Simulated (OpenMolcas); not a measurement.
# Er³⁺: CASSCF and CASPT2 terms and fine-structure levels, part 2 of 2

Which level of Er³⁺ lies lowest, and where do the others fall? The reference wave functions come first, then spin-orbit coupling, then second-order correlation under several settings.

OpenMolcas 26.06; ANO-RCC-VDZP, DKH2, active space 11 electrons in 7 orbitals (4f), orbitals: per spin and parity. The steps go on from the part before.

### 6 CASPT2: IPEA 0.25, imaginary shift 0.1 (closed shells correlated: 5s 5p)

a.inp

```
>>> COPY JOB001 $Project.JobIph
&CASPT2
Multistate=35 1 2 3 4 5 6 7 8 9 10 11 12 13 14 15 16 17 18 19 20 21 22
23 24 25 26 27 28 29 30 31 32 33 34 35
Frozen=14 9
IPEA=0.25
Imaginary=0.1
MaxIter=60
WThr=0.0 0.3 0.05
PrWF=0.5
NoMix
>>> COPY JOB002 $Project.JobIph
&CASPT2
Multistate=96 1 2 3 4 5 6 7 8 9 10 11 12 13 14 15 16 17 18 19 20 21 22
23 24 25 26 27 28 29 30 31 32 33 34 35 36 37 38 39 40 41 42 43 44 45 46
47 48 49 50 51 52 53 54 55 56 57 58 59 60 61 62 63 64 65 66 67 68 69 70
71 72 73 74 75 76 77 78 79 80 81 82 83 84 85 86 87 88 89 90 91 92 93 94
95 96
NoMult
Frozen=14 9
IPEA=0.25
Imaginary=0.1
MaxIter=60
WThr=0.0 0.3 0.05
PrWF=0.5
NoMix
```

Command:

```
$ OMP_NUM_THREADS=1 MOLCAS_MEM=2252 MOLCAS_PROJECT=a pymolcas a.inp > a.log
```

The log of the run, cut to the lines that bear on the results:

```text
[...]
      Active orbitals                            0   7
[...]
      E2 (Variational):          -0.7320863485
      Total energy:          -13073.6786469601
[...]
::    CASPT2 Root  1     Total energy: -13073.67864696
::    CASPT2 Root  2     Total energy: -13073.67804737
[...]
::    CASPT2 Root 27     Total energy: -13073.56274030
::    CASPT2 Root 28     Total energy: -13073.56230619
::    CASPT2 Root 29     Total energy: -13073.56226134
::    CASPT2 Root 30     Total energy: -13073.56231653
```

This run: 49 s of run time, 1 thread of Arm Neoverse V1, shared host.

SS-CASPT2: lowest energy less the reference's lowest, -0.7308 hartree; reference weights 0.888 to 0.895.

Spin-free terms, from the roots grouped by L:

```
configuration    term  E (cm⁻¹)  spread (cm-1)
         4f¹¹     ⁴I°       0.0           1061
         4f¹¹     ⁴S°     15380              0
         4f¹¹     ⁴F°     15520            103
         4f¹¹  ²H°(1)     16160             29
         4f¹¹     ²G°     21540             47
         4f¹¹     ⁴G°     24980            383
         4f¹¹     ²K°     25280            301
         4f¹¹     ²P°     29260              1
         4f¹¹  ²D°(1)     29490             41
         4f¹¹     ²I°     40240            125
         4f¹¹     ⁴D°     41170            115
         4f¹¹     ²L°     41840           1002
         4f¹¹  ²H°(2)     45550            106
         4f¹¹  ²D°(2)     45740             45
         4f¹¹     ²F°     54040             81
```

Fine-structure levels, from the RASSI matrix with the averaged CASPT2 term energies on its diagonal:

```json
{"Configuration": "4f¹¹", "Term": "⁴I°", "J": "15/2", "E (cm⁻¹)": "0.0", "Leading %": "97"}
{"Configuration": "4f¹¹", "Term": "⁴I°", "J": "13/2", "E (cm⁻¹)": "6680", "Leading %": "99"}
{"Configuration": "4f¹¹", "Term": "⁴I°", "J": "11/2", "E (cm⁻¹)": "10480", "Leading %": "84"}
{"Configuration": "4f¹¹", "Term": "⁴I°", "J": "9/2", "E (cm⁻¹)": "12910", "Leading %": "62"}
{"Configuration": "4f¹¹", "Term": "⁴F°", "J": "9/2", "E (cm⁻¹)": "16800", "Leading %": "62"}
{"Configuration": "4f¹¹", "Term": "⁴S°", "J": "3/2", "E (cm⁻¹)": "20560", "Leading %": "71"}
{"Configuration": "4f¹¹", "Term": "²H°(1)", "J": "11/2", "E (cm⁻¹)": "20830", "Leading %": "64"}
{"Configuration": "4f¹¹", "Term": "⁴F°", "J": "7/2", "E (cm⁻¹)": "22600", "Leading %": "91"}
{"Configuration": "4f¹¹", "Term": "⁴F°", "J": "5/2", "E (cm⁻¹)": "24510", "Leading %": "87"}
{"Configuration": "4f¹¹", "Term": "⁴F°", "J": "3/2", "E (cm⁻¹)": "24750", "Leading %": "64"}
{"Configuration": "4f¹¹", "Term": "²H°(1)", "J": "9/2", "E (cm⁻¹)": "25980", "Leading %": "29"}
{"Configuration": "4f¹¹", "Term": "⁴G°", "J": "11/2", "E (cm⁻¹)": "29560", "Leading %": "77"}
{"Configuration": "4f¹¹", "Term": "²K°", "J": "15/2", "E (cm⁻¹)": "30430", "Leading %": "93"}
{"Configuration": "4f¹¹", "Term": "²G°", "J": "7/2", "E (cm⁻¹)": "30630", "Leading %": "66"}
{"Configuration": "4f¹¹", "Term": "⁴G°", "J": "9/2", "E (cm⁻¹)": "30970", "Leading %": "75"}
{"Configuration": "4f¹¹", "Term": "²P°", "J": "3/2", "E (cm⁻¹)": "34450", "Leading %": "37"}
{"Configuration": "4f¹¹", "Term": "²K°", "J": "13/2", "E (cm⁻¹)": "35940", "Leading %": "92"}
{"Configuration": "4f¹¹", "Term": "²P°", "J": "1/2", "E (cm⁻¹)": "36520", "Leading %": "95"}
{"Configuration": "4f¹¹", "Term": "⁴G°", "J": "7/2", "E (cm⁻¹)": "37540", "Leading %": "73"}
{"Configuration": "4f¹¹", "Term": "⁴G°", "J": "5/2", "E (cm⁻¹)": "37680", "Leading %": "87"}
{"Configuration": "4f¹¹", "Term": "²G°", "J": "9/2", "E (cm⁻¹)": "38560", "Leading %": "38"}
{"Configuration": "4f¹¹", "Term": "²D°(1)", "J": "5/2", "E (cm⁻¹)": "38620", "Leading %": "73"}
{"Configuration": "4f¹¹", "Term": "⁴D°", "J": "5/2", "E (cm⁻¹)": "44310", "Leading %": "51"}
{"Configuration": "4f¹¹", "Term": "²D°(1)", "J": "3/2", "E (cm⁻¹)": "45890", "Leading %": "44"}
```

### 7 CASPT2: IPEA 0.25, imaginary shift 0.1 (closed shells correlated: 5s 5p), extended multistate

Changes to a.inp since step 6:

```diff
@@ -2,3 +2,3 @@
 &CASPT2
-Multistate=35 1 2 3 4 5 6 7 8 9 10 11 12 13 14 15 16 17 18 19 20 21 22
+XMultistate=35 1 2 3 4 5 6 7 8 9 10 11 12 13 14 15 16 17 18 19 20 21 22
 23 24 25 26 27 28 29 30 31 32 33 34 35
@@ -13,3 +13,3 @@
 &CASPT2
-Multistate=96 1 2 3 4 5 6 7 8 9 10 11 12 13 14 15 16 17 18 19 20 21 22
+XMultistate=96 1 2 3 4 5 6 7 8 9 10 11 12 13 14 15 16 17 18 19 20 21 22
 23 24 25 26 27 28 29 30 31 32 33 34 35 36 37 38 39 40 41 42 43 44 45 46
@@ -18,3 +18,2 @@
 95 96
-NoMult
 Frozen=14 9
```

Command:

```
$ OMP_NUM_THREADS=1 MOLCAS_MEM=2252 MOLCAS_PROJECT=a pymolcas a.inp > a.log
```

The log of the run:

```text
Orbital specifications:
      -----------------------

      Symmetry species                           1   2
                                                ag  au
      Frozen orbitals                           14   9
      Inactive orbitals                          1   3
      Active orbitals                            0   7
      Secondary orbitals                        21  13
      Deleted orbitals                           0   0
      Number of basis functions                 36  32
Type of calculation                        XMS-CASPT2
      Fock operator                              state-average
      IPEA shift                                 0.25
      Real shift                                 0.00
      Imaginary shift                            0.10
      The input orbitals will be transformed to quasi-canonical
      The input states will be rotated to diagonalize the Fock operator
Reference energy:      -13072.9465606116
      E2 (Non-variational):      -0.7448097767
      Shift correction:          -0.0002579407
      E2 (Variational):          -0.7450677175
      Total energy:          -13073.6916283291
      Residual norm:              0.0000003643
      Reference weight:           0.88973
      Contributions to the CASPT2 correlation energy
      Active & Virtual Only:         -0.3492739812
      One Inactive Excited:          -0.2499108991
      Two Inactive Excited:          -0.1456248964
Reference energy:      -13072.9465606116
      E2 (Non-variational):      -0.7437665815
      Shift correction:          -0.0002546519
      E2 (Variational):          -0.7440212334
      Total energy:          -13073.6905818450
      Residual norm:              0.0000003211
      Reference weight:           0.89012
      Contributions to the CASPT2 correlation energy
      Active & Virtual Only:         -0.3488077562
      One Inactive Excited:          -0.2493644570
      Two Inactive Excited:          -0.1455943683
::    XMS-CASPT2 Root  1     Total energy: -13073.68449058
::    XMS-CASPT2 Root  2     Total energy: -13073.68435870
::    XMS-CASPT2 Root  3     Total energy: -13073.68418387
::    XMS-CASPT2 Root  4     Total energy: -13073.68417589
::    XMS-CASPT2 Root  5     Total energy: -13073.68407565
::    XMS-CASPT2 Root  6     Total energy: -13073.68401898
::    XMS-CASPT2 Root  7     Total energy: -13073.68400543
::    XMS-CASPT2 Root  8     Total energy: -13073.68389763
::    XMS-CASPT2 Root  9     Total energy: -13073.68384860
::    XMS-CASPT2 Root 10     Total energy: -13073.68382986
::    XMS-CASPT2 Root 11     Total energy: -13073.68377296
::    XMS-CASPT2 Root 12     Total energy: -13073.68370428
::    XMS-CASPT2 Root 13     Total energy: -13073.68366262
::    XMS-CASPT2 Root 14     Total energy: -13073.61279887
::    XMS-CASPT2 Root 15     Total energy: -13073.61207485
::    XMS-CASPT2 Root 16     Total energy: -13073.61193694
::    XMS-CASPT2 Root 17     Total energy: -13073.61187647
::    XMS-CASPT2 Root 18     Total energy: -13073.61179362
::    XMS-CASPT2 Root 19     Total energy: -13073.61164021
::    XMS-CASPT2 Root 20     Total energy: -13073.61158312
::    XMS-CASPT2 Root 21     Total energy: -13073.61144781
::    XMS-CASPT2 Root 22     Total energy: -13073.57061538
::    XMS-CASPT2 Root 23     Total energy: -13073.57047457
::    XMS-CASPT2 Root 24     Total energy: -13073.57045042
::    XMS-CASPT2 Root 25     Total energy: -13073.57043610
::    XMS-CASPT2 Root 26     Total energy: -13073.57040954
::    XMS-CASPT2 Root 27     Total energy: -13073.57032786
::    XMS-CASPT2 Root 28     Total energy: -13073.57026515
::    XMS-CASPT2 Root 29     Total energy: -13073.57017079
::    XMS-CASPT2 Root 30     Total energy: -13073.56984098
Orbital specifications:
      -----------------------

      Symmetry species                           1   2
                                                ag  au
      Frozen orbitals                           14   9
      Inactive orbitals                          1   3
      Active orbitals                            0   7
      Secondary orbitals                        21  13
      Deleted orbitals                           0   0
      Number of basis functions                 36  32
Type of calculation                        XMS-CASPT2
      Fock operator                              state-average
      IPEA shift                                 0.25
      Real shift                                 0.00
      Imaginary shift                            0.10
      The input orbitals will be transformed to quasi-canonical
      The input states will be rotated to diagonalize the Fock operator
Reference energy:      -13072.8651780975
      E2 (Non-variational):      -0.7467141097
      Shift correction:          -0.0002570398
      E2 (Variational):          -0.7469711495
      Total energy:          -13073.6121492470
      Residual norm:              0.0000002159
      Reference weight:           0.88994
      Contributions to the CASPT2 correlation energy
      Active & Virtual Only:         -0.3500723849
      One Inactive Excited:          -0.2509789919
      Two Inactive Excited:          -0.1456627329
Reference energy:      -13072.8651780975
      E2 (Non-variational):      -0.7435566623
      Shift correction:          -0.0002492101
      E2 (Variational):          -0.7438058724
      Total energy:          -13073.6089839699
      Residual norm:              0.0000001513
      Reference weight:           0.89093
      Contributions to the CASPT2 correlation energy
      Active & Virtual Only:         -0.3485855646
      One Inactive Excited:          -0.2494767111
      Two Inactive Excited:          -0.1454943866
::    XMS-CASPT2 Root  1     Total energy: -13073.60746206
::    XMS-CASPT2 Root  2     Total energy: -13073.60729926
::    XMS-CASPT2 Root  3     Total energy: -13073.60686140
::    XMS-CASPT2 Root  4     Total energy: -13073.60656608
::    XMS-CASPT2 Root  5     Total energy: -13073.60650101
::    XMS-CASPT2 Root  6     Total energy: -13073.60630603
::    XMS-CASPT2 Root  7     Total energy: -13073.60613495
::    XMS-CASPT2 Root  8     Total energy: -13073.60603080
::    XMS-CASPT2 Root  9     Total energy: -13073.60586852
::    XMS-CASPT2 Root 10     Total energy: -13073.60574140
::    XMS-CASPT2 Root 11     Total energy: -13073.60565062
::    XMS-CASPT2 Root 12     Total energy: -13073.58299335
::    XMS-CASPT2 Root 13     Total energy: -13073.58289285
::    XMS-CASPT2 Root 14     Total energy: -13073.58241293
::    XMS-CASPT2 Root 15     Total energy: -13073.58236009
::    XMS-CASPT2 Root 16     Total energy: -13073.58214343
::    XMS-CASPT2 Root 17     Total energy: -13073.58201513
::    XMS-CASPT2 Root 18     Total energy: -13073.58196730
::    XMS-CASPT2 Root 19     Total energy: -13073.58185442
::    XMS-CASPT2 Root 20     Total energy: -13073.58144029
::    XMS-CASPT2 Root 21     Total energy: -13073.56734568
::    XMS-CASPT2 Root 22     Total energy: -13073.56726739
::    XMS-CASPT2 Root 23     Total energy: -13073.56710382
::    XMS-CASPT2 Root 24     Total energy: -13073.56701926
::    XMS-CASPT2 Root 25     Total energy: -13073.56681104
::    XMS-CASPT2 Root 26     Total energy: -13073.56666681
::    XMS-CASPT2 Root 27     Total energy: -13073.56650131
::    XMS-CASPT2 Root 28     Total energy: -13073.56636118
::    XMS-CASPT2 Root 29     Total energy: -13073.56622925
::    XMS-CASPT2 Root 30     Total energy: -13073.56616083
```

Time for this run: 1.9 min (1 thread of Arm Neoverse V1, shared host).

XMS-CASPT2: lowest energy less the reference's lowest, -0.7374 hartree; reference weights 0.887 to 0.891.

Spin-free terms, from the roots grouped by L:

```
configuration    term  E (cm⁻¹)  spread (cm-1)
         4f¹¹     ⁴I°       0.0            182
         4f¹¹     ⁴S°     15640              0
         4f¹¹     ⁴F°     15850            126
         4f¹¹  ²H°(1)     17040            400
         4f¹¹     ²G°     22340            339
         4f¹¹     ⁴G°     24950            170
         4f¹¹     ²K°     25810            388
         4f¹¹     ²P°     30130            163
         4f¹¹  ²D°(1)     30270            225
         4f¹¹     ⁴D°     40950             76
         4f¹¹     ²I°     41020            679
         4f¹¹     ²L°     42180            480
         4f¹¹  ²D°(2)     46470            141
         4f¹¹  ²H°(2)     46510            582
         4f¹¹     ²F°     54820            120
```

Levels with spin-orbit coupling, from the RASSI matrix with the averaged CASPT2 term energies on its diagonal:

```json
{"Configuration": "4f¹¹", "Term": "⁴I°", "J": "15/2", "E (cm⁻¹)": "0.0", "Leading %": "97", "Second": "2 ²K°"}
{"Configuration": "4f¹¹", "Term": "⁴I°", "J": "13/2", "E (cm⁻¹)": "6670", "Leading %": "99", "Second": ""}
{"Configuration": "4f¹¹", "Term": "⁴I°", "J": "11/2", "E (cm⁻¹)": "10580", "Leading %": "86", "Second": "13 ²H°(1)"}
{"Configuration": "4f¹¹", "Term": "⁴I°", "J": "9/2", "E (cm⁻¹)": "13180", "Leading %": "66", "Second": "21 ²H°(1)"}
{"Configuration": "4f¹¹", "Term": "⁴F°", "J": "9/2", "E (cm⁻¹)": "17160", "Leading %": "64", "Second": "19 ²G°"}
{"Configuration": "4f¹¹", "Term": "⁴S°", "J": "3/2", "E (cm⁻¹)": "20950", "Leading %": "73", "Second": "16 ²P°"}
{"Configuration": "4f¹¹", "Term": "²H°(1)", "J": "11/2", "E (cm⁻¹)": "21310", "Leading %": "62", "Second": "23 ⁴G°"}
{"Configuration": "4f¹¹", "Term": "⁴F°", "J": "7/2", "E (cm⁻¹)": "22960", "Leading %": "92", "Second": "8 ²G°"}
{"Configuration": "4f¹¹", "Term": "⁴F°", "J": "5/2", "E (cm⁻¹)": "24870", "Leading %": "87", "Second": "11 ²D°(1)"}
{"Configuration": "4f¹¹", "Term": "⁴F°", "J": "3/2", "E (cm⁻¹)": "25150", "Leading %": "66", "Second": "20 ²D°(1)"}
{"Configuration": "4f¹¹", "Term": "²G°", "J": "9/2", "E (cm⁻¹)": "26580", "Leading %": "30", "Second": "30 ²H°(1)"}
{"Configuration": "4f¹¹", "Term": "⁴G°", "J": "11/2", "E (cm⁻¹)": "29770", "Leading %": "73", "Second": "24 ²H°(1)"}
{"Configuration": "4f¹¹", "Term": "²K°", "J": "15/2", "E (cm⁻¹)": "30930", "Leading %": "93", "Second": "5 ²L°"}
{"Configuration": "4f¹¹", "Term": "⁴G°", "J": "9/2", "E (cm⁻¹)": "31080", "Leading %": "78", "Second": "14 ²H°(1)"}
{"Configuration": "4f¹¹", "Term": "²G°", "J": "7/2", "E (cm⁻¹)": "31170", "Leading %": "62", "Second": "29 ⁴G°"}
{"Configuration": "4f¹¹", "Term": "²P°", "J": "3/2", "E (cm⁻¹)": "35110", "Leading %": "38", "Second": "24 ²D°(1)"}
{"Configuration": "4f¹¹", "Term": "²K°", "J": "13/2", "E (cm⁻¹)": "36470", "Leading %": "93", "Second": "7 ²I°"}
{"Configuration": "4f¹¹", "Term": "²P°", "J": "1/2", "E (cm⁻¹)": "37320", "Leading %": "94", "Second": "6 ⁴D°"}
{"Configuration": "4f¹¹", "Term": "⁴G°", "J": "5/2", "E (cm⁻¹)": "37720", "Leading %": "92", "Second": "5 ²F°"}
{"Configuration": "4f¹¹", "Term": "⁴G°", "J": "7/2", "E (cm⁻¹)": "37730", "Leading %": "68", "Second": "29 ²G°"}
{"Configuration": "4f¹¹", "Term": "²D°(1)", "J": "5/2", "E (cm⁻¹)": "39170", "Leading %": "75", "Second": "12 ⁴F°"}
{"Configuration": "4f¹¹", "Term": "²G°", "J": "9/2", "E (cm⁻¹)": "39190", "Leading %": "39", "Second": "35 ²H°(1)"}
{"Configuration": "4f¹¹", "Term": "⁴D°", "J": "5/2", "E (cm⁻¹)": "44600", "Leading %": "54", "Second": "34 ²D°(2)"}
{"Configuration": "4f¹¹", "Term": "⁴D°", "J": "7/2", "E (cm⁻¹)": "46040", "Leading %": "96", "Second": "4 ²F°"}
```

### 8 The methods side by side

A. CASSCF
B. SS-CASPT2, IPEA 0.25, imaginary shift 0.1 (closed shells correlated: 5s 5p)
C. XMS-CASPT2, IPEA 0.25, imaginary shift 0.1 (closed shells correlated: 5s 5p)

Energies in cm⁻¹ above each method's lowest level; measured values from measured levels as listed in Tchang-Brillet, Wyart, Meftah and Ait Mammar, Atoms 6, 52 (2018).

```
           level      A      B      C  measured
   4f¹¹ ⁴I°_15/2    0.0    0.0    0.0       0.0
   4f¹¹ ⁴I°_13/2   6652   6680   6670      6508
   4f¹¹ ⁴I°_11/2  10694  10480  10580     10172
    4f¹¹ ⁴I°_9/2  13482  12910  13180     12469
    4f¹¹ ⁴F°_9/2  18949  16800  17160     15405
4f¹¹ ²H°_11/2(1)  22601  20830  21310     19332
    4f¹¹ ⁴S°_3/2  23492  20560  20950          
    4f¹¹ ⁴F°_7/2  25170  22600  22960          
    4f¹¹ ⁴F°_5/2  27240  24510  24870          
    4f¹¹ ⁴F°_3/2  27525  24750  25150          
   4f¹¹ ²K°_15/2  32056  30430  30930          
   4f¹¹ ⁴G°_11/2  32723  29560  29770     26708
    4f¹¹ ²G°_7/2  33244  30630  31170          
    4f¹¹ ⁴G°_9/2  33960  30970  31080     27767
   4f¹¹ ²K°_13/2  37660  35940  36470          
    4f¹¹ ²P°_1/2  40313  36520  37320          
    4f¹¹ ⁴G°_7/2  40771  37540  37730          
    4f¹¹ ⁴G°_5/2  41315  37680  37720          
 4f¹¹ ²D°_5/2(1)  42056  38620  39170          
   4f¹¹ ²I°_11/2  49951  46260  47100          
   4f¹¹ ²L°_17/2  50319  47570  47890          
    4f¹¹ ⁴D°_7/2  51731  46240  46040          
   4f¹¹ ²I°_13/2  51979  48640  49390          
    4f¹¹ ⁴D°_3/2  54592  49200  49210          
   4f¹¹ ²L°_15/2  56536  53830  54160          
 4f¹¹ ²H°_9/2(2)  59122  54770  55660          
    4f¹¹ ⁴D°_1/2  59329  53950  53770          
4f¹¹ ²H°_11/2(2)  61105  57000  57870
```

Mean absolute deviation from the 7 measured excited levels that all methods hold: A 3000 cm⁻¹, B 1400 cm⁻¹, C 1600 cm⁻¹.

### 9 Summary of results

This closing draws on all 2 parts.

| quantity | value |
| --- | --- |
| method | SS-CASPT2, IPEA 0.25, imaginary shift 0.1 (closed shells correlated: 5s 5p) |
| lowest level | 4f¹¹ ⁴I°_15/2, 97 % of that term, g = 1.197 |
| ground level listed by NIST | 4I°15/2 |
| first excited level | 4f¹¹ ⁴I°_13/2 at 6680 cm⁻¹ |
| lowest level of another term | 4f¹¹ ⁴F°_9/2 at 16800 cm⁻¹ |
| spin-orbit lowering of the lowest level | 8174 cm⁻¹ |
| strongest of the lines computed, by gA (one parity, so forbidden lines), at CASSCF energies | 4f¹¹ ²K°_15/2 → 4f¹¹ ⁴I°_15/2, 312 nm, A = 2.36e+01 s⁻¹ |

What each method costs and misses:

```
                                               method  time of its own steps  time with the reference  mean absolute difference from the measured levels (cm-1)
                                            A. CASSCF                   43 s                     43 s                                                      3000
 B. SS-CASPT2, IPEA 0.25, imaginary shift 0.1, +5s 5p                   49 s                     93 s                                                      1400
C. XMS-CASPT2, IPEA 0.25, imaginary shift 0.1, +5s 5p                1.9 min                  2.6 min                                                      1600
```

Times are of one thread on a shared host.

What this shows: The multiplet ⁴I° is inverted; its intervals divided by the larger J differ by 70 % of their mean, where Landé's rule for pure LS coupling makes them equal. Second-order correlation (method B) scales the levels of the lowest configuration above 5000 cm⁻¹ by 0.88 to 1.00. Method B lies closest to the measured levels (1400 cm⁻¹ on average) and A farthest (3000). Only the configurations of the active space and the roots asked for are present. Not all states of the active space went into the spin-orbit step. Measured levels are paired by their LS label, which is uncertain where the leading share is low. CASPT2 does not keep the components of a term degenerate, and the means are used. High states of lower spin are left out of the spin-orbit mixing. The basis is small and contracted for the neutral atom, so it is rough for this charge. Only valence configurations of the active space appear, up to the ionisation limit; * or ° marks odd parity.
